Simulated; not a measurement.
**The first electron to leave Am⁷⁺**

Am⁷⁺ stands in [Hg] 5f4 6p4. From which sub-shell is an electron easiest to take? Each removal is a run of its own. The parent's configuration is the lowest that an earlier search found at this level.

Program: a radial shooting solver on a logarithmic mesh, Libxc functionals. Level of theory: non-relativistic Kohn-Sham, PBE, spin-polarised, spherical densities, point nucleus; open shells are filled with parallel spins first. These are calculated values, not measurements, unless marked.

8 further runs of the same task are left out: 1 that didn't finish, 7 set aside as unsound or not needed.

## (1) What is computed

- element: americium (Z = 95)
- charge: +7
- electrons: 88
- configuration: [Hg] 5f4 6p4

The outer shells:

Am⁷⁺
```
[Hg] core
5f [↑ ][↑ ][↑ ][↑ ][  ][  ][  ]
6p [↑↓][↑ ][↑ ]
```

## (2) The parent, Am⁷⁺

The parent was computed earlier with the same settings: E = -27688.404377 hartree. Its outer levels (eV):

```
  level  occupation  energy (eV)
  5d up           5      -212.59
5d down           5      -209.27
  6s up           1      -119.31
6s down           1      -115.39
  6p up           3      -101.70
  5f up           4      -101.38
6p down           1      -98.037
5f down           0      -97.553
```

## (3) Remove 6p: [Hg] 5f4 6p3

Settings of this run:

```text
Z 95
configuration [Hg] 5f4 6p3
relativity non-relativistic
functional pbe,pbe
spin polarised
nucleus point
```

## (4) Remove 5f: [Hg] 5f3 6p4

Settings of this run:

```text
Z 95
configuration [Hg] 5f3 6p4
relativity non-relativistic
functional pbe,pbe
spin polarised
nucleus point
```

## (5) Remove 6s: [Xe] 4f14 5d10 5f4 6s1 6p4

Settings of this run:

```text
Z 95
configuration [Xe] 4f14 5d10 5f4 6s1 6p4
relativity non-relativistic
functional pbe,pbe
spin polarised
nucleus point
```

## (6) Remove 5d: [Xe] 4f14 5d9 5f4 6s2 6p4

Settings of this run:

```text
Z 95
configuration [Xe] 4f14 5d9 5f4 6s2 6p4
relativity non-relativistic
functional pbe,pbe
spin polarised
nucleus point
```

Q: Predict the outcome of this session. Wanted: for each run, case; final configuration; Δ-SCF; −ε of the level emptied.

**Answer**, as computed:

```
     case         final configuration  Δ-SCF (eV)  −ε of the level emptied (eV)
remove 6p                [Hg] 5f4 6p3      104.48                        98.037
remove 5f                [Hg] 5f3 6p4      111.00                        101.38
remove 6s  [Xe] 4f14 5d10 5f4 6s1 6p4      122.31                        115.39
remove 5d   [Xe] 4f14 5d9 5f4 6s2 6p4      220.38                        209.27
```

What this shows: The 6p electron leaves first, at 104.48 eV; the next cheapest, 5f, costs 111.00 eV. 6p is also the highest occupied level of the parent. NIST lists 110 eV (theoretical); its ground configuration differs from the one found lowest here for the parent and the ion. Relativity is left out here, which matters for elements this heavy. Open shells are spherical and high-spin; term and fine-structure splittings are not resolved.

Cost: 5 timed runs behind this took 0.22 to 0.23 s of wall time each (median 0.22 s), on one thread (processor not recorded).
